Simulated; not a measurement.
**CeThO4 (P4/mmm): the equilibrium volume**

At what volume is CeThO4 (P4/mmm) free of pressure?

Program: an electronic-structure code. Level of theory: DFT PBE, scalar-relativistic, plane waves, PAW. These are calculated values, not measurements.

### Step 1. The starting structure

It takes space group P4/mmm (No. 123, tetragonal). Conventional cell: a = 4.015 Å, b = 4.015 Å, c = 5.675 Å, α = 90.00°, β = 90.00°, γ = 90.00°. Ce (site symmetry 4/mmm) is surrounded by 8 O at 2.44 Å. O (site symmetry 2mm) is surrounded by 2 Ce at 2.44 Å and 2 Th at 2.47 Å. Around Th (site symmetry 4/mmm) lie 8 O at 2.47 Å.

As a file:

```cif
data_structure
_symmetry_space_group_name_H-M 'P 1'
_symmetry_Int_Tables_number 1
_cell_length_a 4.0146
_cell_length_b 4.0146
_cell_length_c 5.6749
_cell_angle_alpha 90.000
_cell_angle_beta 90.000
_cell_angle_gamma 90.000
_cell_volume 91.46
loop_
_atom_site_label
_atom_site_type_symbol
_atom_site_fract_x
_atom_site_fract_y
_atom_site_fract_z
_atom_site_occupancy
Ce1 Ce 0.50000 0.50000 0.50000 1
O1 O 0.00000 0.50000 0.74561 1
O2 O 0.50000 0.00000 0.25439 1
O3 O 0.00000 0.50000 0.25439 1
O4 O 0.50000 0.00000 0.74561 1
Th1 Th 0.00000 0.00000 0.00000 1
```

### Step 2. At the starting volume (PBE, 6×6×4 mesh)

The input, input.yaml:

```yaml
crystal:
  lattice:
    - [4.0145615271, 0.0, 0.0]
    - [0.0, 4.0145615271, 0.0]
    - [0.0, 0.0, 5.6749318615]
  atoms:
    - { symbol: Ce, position: [0.5, 0.5, 0.5] }
    - { symbol: O, position: [0.0, 0.5, 0.74560628] }
    - { symbol: O, position: [0.5, 0.0, 0.25439372] }
    - { symbol: O, position: [0.0, 0.5, 0.25439372] }
    - { symbol: O, position: [0.5, 0.0, 0.74560628] }
    - { symbol: Th, position: [0.0, 0.0, 0.0] }
basis:
  ecutwfc: 420
  ecutrho_ratio: 4
kpoints:
  mp_grid: { grid: [6, 6, 4] }
hamiltonian:
  xc: pbe
scf:
  occupations: { method: gaussian, width: 0.05 }
output:
  forces: true
  stress: true
  eigenvalues: true
```

Started as:

```bash
$ dft run input.yaml --threads 8 --pin off --max-ram 12288MiB --backend cpu --events-out ev --progress --plain --runs-dir out
```

Log, shortened:

```text
Warning: RAYON_NUM_THREADS=8 ignored (pool sized by the plan → 8); use --threads N
band count auto-derived: 34 (N_el = 48.0; filled up to band 24; 30 by the electrons, moments and atoms)
[...]
Pseudopotentials: kind: paw
Pseudopotential: Ce, paw, valence charge 12, recommended cutoff 420 eV (normal), Ce.paw
Pseudopotential: O, paw, valence charge 6, recommended cutoff 420 eV (normal), O.paw
Pseudopotential: Th, paw, valence charge 12, recommended cutoff 420 eV (normal), Th.paw
Functional definition: PBE
[...]
Crystal: 6 atoms, lattice volume = 91.461 Å³
Basis set: ecut = 420 eV, 1795 PW (Γ), exchange–correlation on 54×54×80 points (8 copies of the dense FFT grid, shifted against one another)
[...]
SCF converged after 8 iterations
Free energy (F): -22090.796260 eV
[...]
E sigma→0 (E₀):  -22090.796260 eV
Fermi energy:    10.828292 eV
[...]
--- Forces (eV/Å), atoms counted from 1 ---
  atom   1  Ce     0.00000000     0.00000000     0.00000000
  atom   2  O      0.00000000     0.00000000     0.17831420
  atom   3  O      0.00000000     0.00000000    -0.17831420
  atom   4  O      0.00000000     0.00000000    -0.17831420
  atom   5  O      0.00000000     0.00000000     0.17831420
  atom   6  Th    -0.00000000    -0.00000000     0.00000000
[...]
--- Stress (GPa, compression-positive) ---
      -10.963855       0.000000       0.000000
        0.000000     -10.963855       0.000000
        0.000000       0.000000     -11.056429
  P = ⅓ Tr σ = -10.9947 GPa (-109.947 kbar)
--- Band table (eV; the first three rows and the last of 30) ---
[...]
```

Run time: 0.98 s. Hardware: 8 threads of Arm Neoverse V2, shared host; peak memory 0.54 GiB.

Result: volume 15.244 Å³/atom, pressure -10.99 GPa, gap on the mesh 1.51 eV.

### Step 3. Shape and atoms relaxed at this volume (PBE, 6×6×4 mesh)

input.yaml, as its differences from that of step 2:

```diff
@@ -25 +25,5 @@
   eigenvalues: true
+relax:
+  f_tol: 0.04
+  max_steps: 40
+  cell: { stress_tol: 0.4, fix: [volume] }
```

Started as:

```bash
$ dft run input.yaml --threads 8 --pin off --max-ram 12288MiB --backend cpu --events-out ev --progress --plain --runs-dir out
```

Log:

```text
Warning: RAYON_NUM_THREADS=8 ignored (pool sized by the plan → 8); use --threads N
band count auto-derived: 34 (N_el = 48.0; filled up to band 24; 30 by the electrons, moments and atoms)
Engine: dft, aarch64-unknown-linux-gnu
Pseudopotentials: kind: paw
Pseudopotential: Ce, paw, valence charge 12, recommended cutoff 420 eV (normal), Ce.paw
Pseudopotential: O, paw, valence charge 6, recommended cutoff 420 eV (normal), O.paw
Pseudopotential: Th, paw, valence charge 12, recommended cutoff 420 eV (normal), Th.paw
Functional definition: PBE
  parameter kappa = 0.804
  parameter beta = 0.06672455060314922
  exchange = pbe_x(kappa = kappa, mu = beta*pi^2/3)
  correlation = pbe_c(beta = beta)
Crystal: 6 atoms, lattice volume = 91.461 Å³
Basis set: ecut = 420 eV, 1795 PW (Γ), exchange–correlation on 54×54×80 points (8 copies of the dense FFT grid, shifted against one another)
Bands: 34, of which v1, the nominal top of the filled ones, is band 24 counted from 1 (23 counted from 0)
Symmetry: 16 space group operations
Space group: P4/mmm (ITA 123), of the structure as read, at distance tolerance 4.5e-5 Å
k-points: 30 of 144
Non-local potential: Ce, projectors of the file, l = 0: 3, l = 1: 2, l = 2: 2, l = 3: 3
Non-local potential: O, projectors of the file, l = 0: 2, l = 1: 2, l = 2: 1
Non-local potential: Th, projectors of the file, l = 0: 3, l = 1: 2, l = 2: 2, l = 3: 3
PAW form: soft (Blöchl's): semilocal exchange-correlation on the pseudo side does not see the compensation charge
PAW one-centre angular grid: Ce, 590 points (default); XC on 64 Gauss nodes
PAW one-centre angular grid: O, 110 points (default); XC on 64 Gauss nodes
PAW one-centre angular grid: Th, 590 points (default); XC on 64 Gauss nodes
Initial density: superposition of atomic densities (neutral atoms: chi_scale 0, normalization atom), corrected by the library's trained network
Initial wavefunctions: pseudopotential atomic-orbital guess
Functional: x = pbe(κ = 0.804, μ = 0.2195149727645171), c = pbe(β = 0.06672455060314922)
SCF iter   1: F=—  HF=-22090.800425 eV  |F-HF|=—  |Δ(HF+E_count)|=         —  Δρ=9.36e-3  dr2=9.41e-2  ethr=1.77e-3  ⟨swp⟩=5.1  Hψ=4229  notcnv=0
preconditioner: auto → Resta (q_TF=auto, 2.450 Å⁻¹)  ε∞=6.7  [insulator: Δε(μ)=1.719 eV  Ē_g=10.754 eV  σ=0.050 eV  W_gap=1.00  n_scr=20 (ndim 8)  ℏωp=25.8 eV  f_vac=0.042  D(μ)=0.00/eV (n_scr^D=0)  ε∞_Penn≈6.7]
SCF iter   2: F=—  HF=-22090.821822 eV  |F-HF|=—  |Δ(HF+E_count)|=   2.14e-2  Δρ=1.73e-2  dr2=3.50e-1  ethr=1.96e-4  ⟨swp⟩=3.0  Hψ=2333  notcnv=0  defer=84  recentre
SCF iter   3: F=—  HF=-22090.794163 eV  |F-HF|=—  |Δ(HF+E_count)|=   2.77e-2  Δρ=3.57e-3  dr2=1.07e-2  ethr=1.96e-4  ⟨swp⟩=3.3  Hψ=1780  notcnv=0  defer=84
SCF iter   4: F=—  HF=-22090.796920 eV  |F-HF|=—  |Δ(HF+E_count)|=   2.76e-3  Δρ=2.41e-3  dr2=7.03e-3  ethr=2.23e-5  ⟨swp⟩=2.0  Hψ=1798  notcnv=0  defer=84
SCF iter   5: F=—  HF=-22090.796325 eV  |F-HF|=—  |Δ(HF+E_count)|=   5.95e-4  Δρ=4.43e-4  dr2=2.29e-4  ethr=1.47e-5  ⟨swp⟩=2.0  Hψ=1228  notcnv=0  defer=84
SCF iter   6: F=—  HF=-22090.796320 eV  |F-HF|=—  |Δ(HF+E_count)|=   5.21e-6  Δρ=1.50e-4  dr2=3.22e-5  ethr=4.77e-7  ⟨swp⟩=1.6  Hψ=961  notcnv=0  defer=84
SCF iter   7: F=—  HF=-22090.796259 eV  |F-HF|=—  |Δ(HF+E_count)|=   6.05e-5  Δρ=5.98e-5  dr2=4.31e-6  ethr=6.70e-8  ⟨swp⟩=2.6  Hψ=1556  notcnv=0  defer=77
SCF iter   8: F=-22090.796260 eV  HF=-22090.796260 eV  |F-HF|=8.53e-8  |Δ(HF+E_count)|=   1.92e-7  Δρ=5.41e-6  dr2=5.38e-8  ethr=2.08e-10  ⟨swp⟩=9.6  Hψ=4861  notcnv=0
SCF 1 converged in 8 iterations: F = -22090.796260 eV  dr2 = 5.38e-8
relax step   1: F+E_penalty+E_count = -22090.79625962 eV  Δ(F+E_penalty+E_count) = +0.000e0 eV  max|allowed force component| = 1.783e-1 eV/Å  Δτ_max = 0.0000 Å  P = -10.995 GPa  Ω = 91.461 Å³  fix = [volume]  reactions: volume -10.995 GPa  (8 SCF iters, dr2 threshold 1.00e-7 eV, accepted)
[... 13 lines left out ...]
relax step   2: F+E_penalty+E_count = -22090.77951224 eV  Δ(F+E_penalty+E_count) = +1.675e-2 eV  max|allowed force component| = 4.048e-1 eV/Å  Δτ_max = 0.0367 Å  P = -10.488 GPa  Ω = 91.461 Å³  fix = [volume]  (7 SCF iters, dr2 threshold 6.00e-7 eV, rejected (line search))
[... 12 lines left out ...]
relax step   3: F+E_penalty+E_count = -22090.80024561 eV  Δ(F+E_penalty+E_count) = -3.986e-3 eV  max|allowed force component| = 1.076e-3 eV/Å  Δτ_max = 0.0113 Å  P = -10.866 GPa  Ω = 91.461 Å³  energy of the carried Pulay correction = +9.509e-17 eV  fix = [volume]  reactions: volume -10.866 GPa  (8 SCF iters, accepted)
[... 8 lines left out ...]
relax step   4: F+E_penalty+E_count = -22090.80024540 eV  Δ(F+E_penalty+E_count) = +2.110e-7 eV  max|allowed force component| = 1.072e-3 eV/Å  Δτ_max = 0.0000 Å  P = -10.866 GPa  Ω = 91.461 Å³  fix = [volume]  reactions: volume -10.866 GPa  stress off target by 8.71e-2 GPa on what of the cell is left free  SCF on the basis re-selected at this cell (its energy is not comparable with the rows above)  (3 SCF iters)
basis re-selected at this cell: Δ(F+E_penalty+E_count) = +2.110e-7 eV, ΔP = -0.000 GPa vs the last step (what re-selecting the basis moved, of the pressure what is left beyond the Pulay correction that the steps carried, after the strain that the cell walked since its last selection, with what the two solves' SCF thresholds leave and, on support functions, any second-order correction that the steps lacked; it is no measure of the basis error at this ecutwfc). This SCF's stress stands 8.71e-2 GPa from its target on what of the cell is left free (relax.cell.stress_tol is 4.00e-1 GPa) and its largest allowed force component is 1.07e-3 eV/Å (relax.f_tol is 4.00e-2 eV/Å): within both
SCF converged after 3 iterations
Free energy (F): -22090.800245 eV
Harris-Foulkes:  -22090.800245 eV  (|F-HF|=5.78e-10)
Internal energy: -22090.800245 eV  (E = F + TS)
E sigma→0 (E₀):  -22090.800245 eV
Fermi energy:    10.811123 eV
--- Per-component energies (eV) ---
  E_band       = 0.909917
  E_kinetic    = 1305.489575
  E_local      = -2008.590636  (includes V_loc(G=0)·N_el)
  E_nonlocal   = 287.324902
  E_hartree    = 686.467914
  E_xc         = -914.341494
  E_vxc        = -810.495740  (∫ρ·V_xc dr)
  E_paw        = -18150.288474  (= ΣΔE_a)
  E_vpaw       = -145.764254  (= ΣTr[D̂ρ^β])
  E_aug_tail   = 0.009572  (compensation charges beyond the density's cutoff)
  E_ewald      = -3296.871604
  E_smearing   = -0.000000  (= −TS)
  E_closure    = 0.000000  (closes the sum)
  Σ components = -22090.800245   (vs F -22090.800245, Δ=0.00e0)
--- Forces (eV/Å), atoms counted from 1 ---
  atom   1  Ce     0.00000000     0.00000000     0.00000000
  atom   2  O      0.00000000     0.00000000    -0.00107233
  atom   3  O      0.00000000     0.00000000     0.00107233
  atom   4  O      0.00000000     0.00000000     0.00107233
  atom   5  O      0.00000000     0.00000000    -0.00107233
  atom   6  Th     0.00000000     0.00000000     0.00000000
  max |Σ_I F_I| component: 1.39e-17 eV/Å
--- Stress (GPa, compression-positive) ---
      -10.822684       0.000000       0.000000
        0.000000     -10.822684       0.000000
        0.000000       0.000000     -10.953375
  P = ⅓ Tr σ = -10.8662 GPa (-108.662 kbar)
--- Band table (eV; the first three rows and the last of 30) ---
  k-point 0: bands = ["-26.5809", "-22.7053", "-8.1445", "-6.1932", "-5.8175", "-5.3414", "-5.3414", "-5.2624", "-4.7653", "-4.4621", "-4.4621", "-1.9385", "6.3823", "6.6267", "6.6294", "6.6294", "8.8372", "8.8372", "9.2981", "9.2981", "9.4695", "9.4716", "9.4729", "9.4729", "11.6445", "11.8137", "11.8137", "11.9769", "11.9769", "11.9795", "12.2163", "15.1785", "15.3587", "15.7024"]
[... 3 lines left out ...]
--- Relaxed structure (3 steps of the walk, 2 accepted, 1 SCFs on fresh bases) ---
  F+E_penalty+E_count = -22090.80024540 eV   max|allowed force component| = 1.072e-3 eV/Å   (the final SCF, on the basis selected at the relaxed cell)
  cell:  # Å, volume = 91.4612 Å³
    - [4.014258255765409, 0.0, 0.0]
    - [0.0, 4.014258255765409, 0.0]
    - [0.0, 0.0, 5.67578935947889]
  atoms:
    - { symbol: Ce, position: [0.49999999999999994, 0.49999999999999994, 0.49999999999999994] }
    - { symbol: O, position: [-3.3575277893836957e-37, 0.49999999999999994, 0.7475926653355157] }
    - { symbol: O, position: [0.49999999999999994, 0.0, 0.25240733466448406] }
    - { symbol: O, position: [-8.042450286198156e-37, 0.49999999999999994, 0.25240733466448406] }
    - { symbol: O, position: [0.49999999999999994, 0.0, 0.7475926653355157] }
    - { symbol: Th, position: [-1.0150665409764664e-37, 0.0, 0.0] }
```

Wall time 3.9 s (8 threads of Arm Neoverse V2, shared host); peak memory 0.58 GiB.

How the relaxation went:

```tsv
step	energy from step 1 (meV/atom)	largest force component (eV/Å)	pressure (GPa)	volume (Å³/atom)
1	0.0	0.178	-10.99	15.244
2	2.8	0.405	-10.49	15.244
3	-0.7	0.001	-10.87	15.244
4	-0.7	0.001	-10.87	15.244
```

Step 1 is the start. Step 2 was tried and not accepted. Step 4 repeats the geometry before it on a plane-wave basis chosen anew for the final cell, which leaves the energy as it was.

This gives: volume 15.244 Å³/atom, pressure -10.87 GPa, mesh gap 1.48 eV.

(Continued in part 2 of 3.)
